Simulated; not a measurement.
# VCrO4 (Cmcm): energies of magnetic orders, part 3 of 3

Which of a few magnetic orders of VCrO4 (Cmcm) is lowest at one geometry?

DFT r²SCAN, scalar-relativistic, plane waves, PAW. The steps go on from the part before.

## (6) Relaxing the chosen order

input.yaml

```yaml
crystal:
  lattice:
    - [2.7763835816, -4.1158161348, 0.0]
    - [2.7763835816, 4.1158161348, 0.0]
    - [0.0, 0.0, 6.0322285422]
  atoms:
    - { symbol: V, position: [0.6438976419, 0.3561023581, 0.25], spin: 0.05 }
    - { symbol: V, position: [0.3561023581, 0.6438976419, 0.75], spin: -0.05 }
    - { symbol: Cr, position: [0.0, 0.0, 0.0], spin: 2.58 }
    - { symbol: Cr, position: [0.0, 0.0, 0.5], spin: -2.58 }
    - { symbol: O, position: [0.7643172053, 0.2356827947, 0.0305763649] }
    - { symbol: O, position: [0.2356827947, 0.7643172053, 0.5305763649] }
    - { symbol: O, position: [0.2356827947, 0.7643172053, 0.9694236351] }
    - { symbol: O, position: [0.7643172053, 0.2356827947, 0.4694236351] }
    - { symbol: O, position: [0.7876131702, 0.7451988868, 0.25] }
    - { symbol: O, position: [0.2123868298, 0.2548011132, 0.75] }
    - { symbol: O, position: [0.7451988868, 0.7876131702, 0.75] }
    - { symbol: O, position: [0.2548011132, 0.2123868298, 0.25] }
basis:
  ecutwfc: 500
  ecutrho_ratio: 4
kpoints:
  mp_grid: { grid: [4, 4, 4] }
hamiltonian:
  xc: r2scan
scf:
  occupations: { method: gaussian, width: 0.05 }
output:
  forces: true
  stress: true
  eigenvalues: true
  populations: true
magnetization:
  spin_polarized: true
relax:
  f_tol: 0.01
  max_steps: 30
  cell: { stress_tol: 0.05 }
checkpoint:
  read: start.run
  write: ck
  compress: false
  write_wavefunctions: false
  write_every: 100000
```

start.run is the folder with the converged state of an earlier run on this cell.

Started as:

```console
$ dft run input.yaml --threads 8 --pin off --max-ram 22528MiB --backend cpu --events-out ev --progress --plain --runs-dir out
```

Standard output:

```text
Warning: checkpoint.read: spin seed differs: saved 10ccd92b341b…, current 4dcdea0509da…; the loaded state replaces the seed-built initial guess (but the starting_ns of a DFT+U solve that opens without the state's occupation matrices), so the run may converge into the producing seed's basin, or, where the symmetry group that follows from this deck's starting moments and starting_ns does not hold the saved magnetisation, lose that magnetisation at its first build. Where atoms have moved since the state was saved, this difference can also decide whether moments are moved with them. A self-consistent run of this deck without the state starts from its starting moments and, under a DFT+U term, its starting_ns
Warning: RAYON_NUM_THREADS=8 ignored (pool sized by the plan → 8); use --threads N
Engine: dft, x86_64-unknown-linux-gnu
Pseudopotentials: kind: paw
Pseudopotential: V, paw, valence charge 13, recommended cutoff 500 eV (meta_gga), V.paw
Pseudopotential: Cr, paw, valence charge 14, recommended cutoff 500 eV (meta_gga), Cr.paw
Pseudopotential: O, paw, valence charge 6, recommended cutoff 500 eV (meta_gga), O.paw
Functional definition: r2SCAN
  parameter k0 = 0.174
  parameter k1 = 0.065
  parameter a1 = 4.9479
  exchange = r2scan_x(k0 = k0, k1 = k1, a1 = a1)
  correlation = r2scan_c
Crystal: 12 atoms, lattice volume = 137.862 Å³
Basis set: ecut = 500 eV, 3461 PW (Γ), exchange–correlation on 160×160×180 points (64 copies of the dense FFT grid, shifted against one another)
Bands: 66, of which v1, the nominal top of the filled ones, is band 51 counted from 1 (50 counted from 0)
Symmetry: 2 space group operations
Space group: Cm (ITA 8), of the structure as read, at distance tolerance 5.2e-5 Å
Magnetic group: BNS 36.175 (UNI 273), of the structure as read, at distance tolerance 5.2e-5 Å
k-points: 24 of 64 (time reversal used)
Non-local potential: V, projectors of the file, l = 0: 3, l = 1: 2, l = 2: 3, l = 3: 1
Non-local potential: Cr, projectors of the file, l = 0: 3, l = 1: 2, l = 2: 3, l = 3: 1
Non-local potential: O, projectors of the file, l = 0: 2, l = 1: 2, l = 2: 1
PAW form: soft (Blöchl's): semilocal exchange-correlation on the pseudo side does not see the compensation charge
PAW frozen core: V, regenerated for the run's functional (the file was generated under x = pbe(κ = 0.804, μ = 0.2195149727645171), c = pbe(β = 0.06672455060314922))
PAW frozen core: Cr, regenerated for the run's functional (the file was generated under x = pbe(κ = 0.804, μ = 0.2195149727645171), c = pbe(β = 0.06672455060314922))
PAW frozen core: O, regenerated for the run's functional (the file was generated under x = pbe(κ = 0.804, μ = 0.2195149727645171), c = pbe(β = 0.06672455060314922))
PAW one-centre angular grid: V, 590 points (default); XC on 160 Gauss nodes
PAW one-centre angular grid: Cr, 590 points (default); XC on 160 Gauss nodes
PAW one-centre angular grid: O, 302 points (default); XC on 160 Gauss nodes
Initial density: read from a saved state, or passed on in memory by an earlier SCF of this step, an earlier step, the calling program or the single point that the run made first
Stability of the state it starts from, as read at its close in the collinear treatment: not read, because the mixer in use, unlike msr1, does not test its closes by its own steps (another_mixer); its run was given moments
Starting moments: Σ|m| = 5.26 μB on 4 of 12 sites; this step starts from the density that it was given
Initial wavefunctions: pseudopotential atomic-orbital guess
Functional: x = r2scan, c = r2scan; τ floored in thin density (d = 2e-4 eV/Å³)
iter 1 solved again at ethr=6.86e-8 eV; its pass at ethr=3.10e-3 eV (dr2=7.00e-5 eV) is discarded
SCF iter   1: F=—  HF=-17157.421082 eV  |F-HF|=—  |Δ(HF+E_count)|=         —  Δρ=5.91e-6 (↑5.91e-6 ↓5.90e-6)  dr2=1.72e-8  dr2_τ=3.65e-9  dr2_m=3.29e-8  M=0.000 μB ∫|m|=6.032 μB  β_m=0.30  ethr=6.86e-8  ⟨swp⟩=3.3  Hψ=19425  notcnv=0
preconditioner: auto → Resta (q_TF=auto, 2.595 Å⁻¹)  ε∞=7.2  [insulator: Δε(μ)=1.998 eV  Ē_g=10.625 eV  σ=0.050 eV  W_gap=1.00  n_scr=44 (ndim 8)  ℏωp=26.5 eV  f_vac=0.091  D(μ)=0.00/eV (n_scr^D=0)  ε∞_Penn≈7.2]
spin=Collinear: Resta preconditioning applied to the charge; magnetization (m = ρ↑ − ρ↓) channel mixes plain (no charge-response kernel on spin).
SCF iter   2: F=-17157.421082 eV  HF=-17157.421082 eV  |F-HF|=2.86e-8  |Δ(HF+E_count)|=   2.78e-8  Δρ=4.62e-6 (↑4.62e-6 ↓4.62e-6)  dr2=1.07e-8  dr2_τ=1.31e-9  dr2_m=2.07e-8  M=0.000 μB ∫|m|=6.032 μB  ethr=1.69e-11  ⟨swp⟩=6.3  Hψ=9620  notcnv=0
SCF 1 converged in 2 iterations: F = -17157.421082 eV  dr2 = 1.07e-8
relax step   1: F+E_penalty+E_count = -17157.42108219 eV  Δ(F+E_penalty+E_count) = +0.000e0 eV  max|allowed force component| = 5.687e-2 eV/Å  Δτ_max = 0.0000 Å  P = -0.254 GPa  Ω = 137.862 Å³  (2 SCF iters, dr2 threshold 1.00e-7 eV, accepted)
[... 14 lines left out ...]
relax step   2: F+E_penalty+E_count = -17157.42509263 eV  Δ(F+E_penalty+E_count) = -4.010e-3 eV  max|allowed force component| = 6.867e-3 eV/Å  Δτ_max = 0.0068 Å  P = -0.121 GPa  Ω = 137.512 Å³  energy of the carried Pulay correction = +2.834e-4 eV  (6 SCF iters, dr2 threshold 1.20e-6 eV, accepted)
[... 11 lines left out ...]
relax step   3: F+E_penalty+E_count = -17157.42546637 eV  Δ(F+E_penalty+E_count) = -3.737e-4 eV  max|allowed force component| = 6.356e-3 eV/Å  Δτ_max = 0.0021 Å  P = -0.007 GPa  Ω = 137.342 Å³  energy of the carried Pulay correction = +4.217e-4 eV  (6 SCF iters, dr2 threshold 1.65e-7 eV, accepted)
[... 12 lines left out ...]
relax step   4: F+E_penalty+E_count = -17157.42550748 eV  Δ(F+E_penalty+E_count) = -4.110e-5 eV  max|allowed force component| = 2.577e-3 eV/Å  Δτ_max = 0.0004 Å  P = +0.012 GPa  Ω = 137.313 Å³  energy of the carried Pulay correction = +4.446e-4 eV  (7 SCF iters, dr2 threshold 6.85e-9 eV, accepted)
[... 11 lines left out ...]
relax step   5: F+E_penalty+E_count = -17157.42516327 eV  Δ(F+E_penalty+E_count) = +3.442e-4 eV  max|allowed force component| = 2.395e-3 eV/Å  Δτ_max = 0.0000 Å  P = +0.013 GPa  Ω = 137.313 Å³  stress off target by 2.29e-2 GPa  SCF on the basis re-selected at this cell (its energy is not comparable with the rows above)  (6 SCF iters)
basis re-selected at this cell: Δ(F+E_penalty+E_count) = +3.442e-4 eV, ΔP = +0.001 GPa vs the last step (what re-selecting the basis moved, of the pressure what is left beyond the Pulay correction that the steps carried, after the strain that the cell walked since its last selection, with what the two solves' SCF thresholds leave and, on support functions, any second-order correction that the steps lacked; it is no measure of the basis error at this ecutwfc). This SCF's stress stands 2.29e-2 GPa from its target on what of the cell is left free (relax.cell.stress_tol is 5.00e-2 GPa) and its largest allowed force component is 2.39e-3 eV/Å (relax.f_tol is 1.00e-2 eV/Å): within both
SCF converged after 6 iterations
Stability not checked: this state was not tested for a lower state beside it, because the mixer in use, unlike msr1, does not test its closes by its own steps (another_mixer; see scf.mixing.algorithm and scf.lower_state_search)
Magnetization: 0.0000 μB (51.0000 up, 51.0000 down)
Absolute magnetization: 6.0460 μB (∫|ρ↑−ρ↓|, with the PAW one-centre terms)
Spin contamination: 2.9910 ħ² per cell (⟨S²⟩ above its minimum at these occupations)
Per-site moments (μB) at R_I (Å): [(6.3353842785316e-8, 0.6820264003975804), (-7.602466250388793e-8, 0.682026400861873), (2.3378712433616973, 0.8035864644763195), (-2.3378712013658003, 0.8035864528834766), (-0.019325157846962846, 0.682026435549012), (0.019325156239931467, 0.6820264323784643), (-0.019325082704747944, 0.682026400861873), (0.01932508123633526, 0.6820264003975804), (-1.416288416654027e-9, 0.7387156300480202), (1.4677535974278349e-9, 0.7387156313699148), (1.4677535085001217e-9, 0.7387156313699149), (-1.4162885719159649e-9, 0.7387156300480203)]
Free energy (F): -17157.425163 eV
Harris-Foulkes:  -17157.425163 eV  (|F-HF|=9.46e-11)
Internal energy: -17157.425163 eV  (E = F + TS)
E sigma→0 (E₀):  -17157.425163 eV
Fermi energy:    8.377402 eV
--- Per-component energies (eV) ---
  E_band       = -1300.664814
  E_kinetic    = 2757.868962
  E_local      = -9590.371806  (includes V_loc(G=0)·N_el)
  E_nonlocal   = 438.238131
  E_hartree    = 3891.236142
  E_xc         = -1111.024229
  E_vxc        = -1608.045897  (∫ρ·V_xc dr)
  E_paw        = -5922.040002  (= ΣΔE_a)
  E_vpaw       = -1185.459939  (= ΣTr[D̂ρ^β])
  E_aug_tail   = 0.008929  (compensation charges beyond the density's cutoff)
  E_vtau       = 104.624744  (kinetic-family band-sum trace: ∫τ·v_τ [+ j·A + Jᵃ·Aᵃ] dr)
  E_ewald      = -7620.009545
  E_core_change = -1.331744  (= ΣΔE_core)
  E_smearing   = -0.000000  (= −TS)
  E_closure    = 0.000000  (closes the sum)
  Σ components = -17157.425163   (vs F -17157.425163, Δ=0.00e0)
--- Forces (eV/Å), atoms counted from 1 ---
  atom   1  V      0.00000000    -0.00239476    -0.00000224
  atom   2  V     -0.00000000     0.00239459    -0.00000131
  atom   3  Cr    -0.00000000    -0.00000141    -0.00000018
  atom   4  Cr     0.00000000     0.00000116     0.00000009
  atom   5  O     -0.00000000    -0.00047973     0.00073020
  atom   6  O      0.00000000     0.00047959     0.00073002
  atom   7  O      0.00000000     0.00048142    -0.00072859
  atom   8  O     -0.00000000    -0.00048082    -0.00072851
  atom   9  O      0.00173903     0.00237044     0.00000017
  atom  10  O     -0.00173898    -0.00237044     0.00000013
  atom  11  O      0.00173898    -0.00237044     0.00000013
  atom  12  O     -0.00173903     0.00237044     0.00000017
  max |Σ_I F_I| component: 6.87e-8 eV/Å
--- Stress (GPa, compression-positive) ---
        0.007937       0.000000       0.000000
        0.000000       0.022866      -0.000002
        0.000000      -0.000002       0.007619
  P = ⅓ Tr σ = 0.0128 GPa (0.128 kbar)
--- Band table (eV; the first three rows and the last of 48) ---
  k-point 0 ↑: bands = ["-67.9398", "-64.3903", "-59.9558", "-59.9553", "-38.1650", "-38.1161", "-38.1038", "-34.5949", "-34.5487", "-34.4612", "-32.9292", "-32.9219", "-32.7841", "-32.7797", "-32.6077", "-32.6068", "-12.3452", "-11.4077", "-11.2374", "-11.2185", "-11.1148", "-11.0506", "-10.9089", "-10.6943", "1.3979", "1.6473", "1.9502", "2.1420", "2.2025", "2.3904", "2.4251", "2.6227", "2.7913", "2.8703", "3.0757", "3.1350", "3.5604", "3.7217", "3.8104", "4.5365", "4.7250", "4.7263", "5.0341", "5.1313", "5.1400", "5.2687", "5.7868", "5.9009", "6.7470", "6.8223", "7.1741", "9.3719", "9.6778", "9.9333", "10.0265", "10.4786", "10.4928", "10.9045", "11.5114", "11.5909", "11.6126", "11.8865", "12.0025", "12.2750", "12.5584", "12.6190"]
[... 3 lines left out ...]
--- Relaxed structure (4 steps of the walk, 4 accepted, 1 SCFs on fresh bases) ---
  F+E_penalty+E_count = -17157.42516327 eV   max|allowed force component| = 2.395e-3 eV/Å   (the final SCF, on the basis selected at the relaxed cell)
  cell:  # Å, volume = 137.3135 Å³
    - [2.784230119542989, -4.119343530325261, -2.9175343441887975e-8]
    - [2.784230119542989, 4.119343530325261, 2.9175343441887975e-8]
    - [0.0, 4.276001008660126e-8, 5.986184553323874]
  atoms:
    - { symbol: V, position: [0.6440324831041644, 0.3559675168958355, 0.2500000103293802] }
    - { symbol: V, position: [0.35596751675755717, 0.6440324832424428, 0.7500000036029594] }
    - { symbol: Cr, position: [-1.3660843946285454e-8, 1.3660843946285454e-8, 1.017132542806096e-9] }
    - { symbol: Cr, position: [1.2679688717877888e-8, -1.2679688717877888e-8, 0.4999999992175415] }
    - { symbol: O, position: [0.7644900853465207, 0.2355099146534791, 0.029085118860606406] }
    - { symbol: O, position: [0.23550991114587858, 0.7644900888541213, 0.5290851125026539] }
    - { symbol: O, position: [0.23550991022572462, 0.7644900897742752, 0.9709148730785574] }
    - { symbol: O, position: [0.7644900954742376, 0.2355099045257622, 0.470914878256799] }
    - { symbol: O, position: [0.786348072642907, 0.7441293961530037, 0.2500000008126246] }
    - { symbol: O, position: [0.21365192571889746, 0.25587060328172895, 0.7500000007545601] }
    - { symbol: O, position: [0.744129396718271, 0.7863480742811025, 0.7500000007545601] }
    - { symbol: O, position: [0.25587060384699617, 0.213651927357093, 0.2500000008126246] }
--- Löwdin populations: 12 sites ---
  site symbol       q [e]    m [muB]
     0      V     11.5568     0.0000
     1      V     11.5568    -0.0000
     2     Cr     12.6195     2.7215
     3     Cr     12.6195    -2.7215
     4      O      6.5682    -0.0203
     5      O      6.5682     0.0203
     6      O      6.5682    -0.0203
     7      O      6.5682     0.0203
     8      O      6.7291    -0.0000
     9      O      6.7291     0.0000
    10      O      6.7291     0.0000
    11      O      6.7291    -0.0000
  spilling = 0.004491 (of n_electrons = 102.000000)
```

It took 5.1 min on 8 threads of Intel Xeon at 2.50GHz (Skylake/Cascade Lake), shared host; peak memory 1.4 GiB.

Relaxation path:

```tsv
step	energy from step 1 (meV/atom)	largest force component (eV/Å)	pressure (GPa)	volume (Å³/atom)
1	0.0	0.057	-0.25	11.488
2	-0.3	0.007	-0.12	11.459
3	-0.4	0.006	-0.01	11.445
4	-0.4	0.003	0.01	11.443
5	-0.3	0.002	0.01	11.443
```

Step 1 is the start. Step 5 repeats the geometry before it on a plane-wave basis chosen anew for the final cell, which leaves the energy as it was. The run keeps the 2 symmetry operations that it found, so it can't reach a distortion that breaks them.

Read off: volume 11.443 Å³/atom, pressure 0.01 GPa, mesh gap 1.99 eV, moments in the atoms' spheres Cr 2.34, -2.34 μB.

## (7) What came out

The summary covers parts 1 to 3.

| quantity | value |
| --- | --- |
| orders tried | 4 |
| lowest | antiferromagnetic, in the cell as typed |
| largest moment there | 2.34 μB |
| next above it | ferromagnetic, 2.4 meV/atom |
| volume in the chosen order | 11.44 Å³/atom at 0.01 GPa |

**Reading.** Of the orders that kept their pattern, the lowest is: antiferromagnetic, in the cell as typed. The next lies 2.4 meV/atom higher, too close to settle here. Where the order wasn't kept, moments died or turned during the run, so that row belongs to another state than the one started. Under stress at this geometry, and so lower once relaxed: no spin polarisation (-4.6 GPa). Only these orders were tried, at zero temperature; the one found in experiment may not be among them.
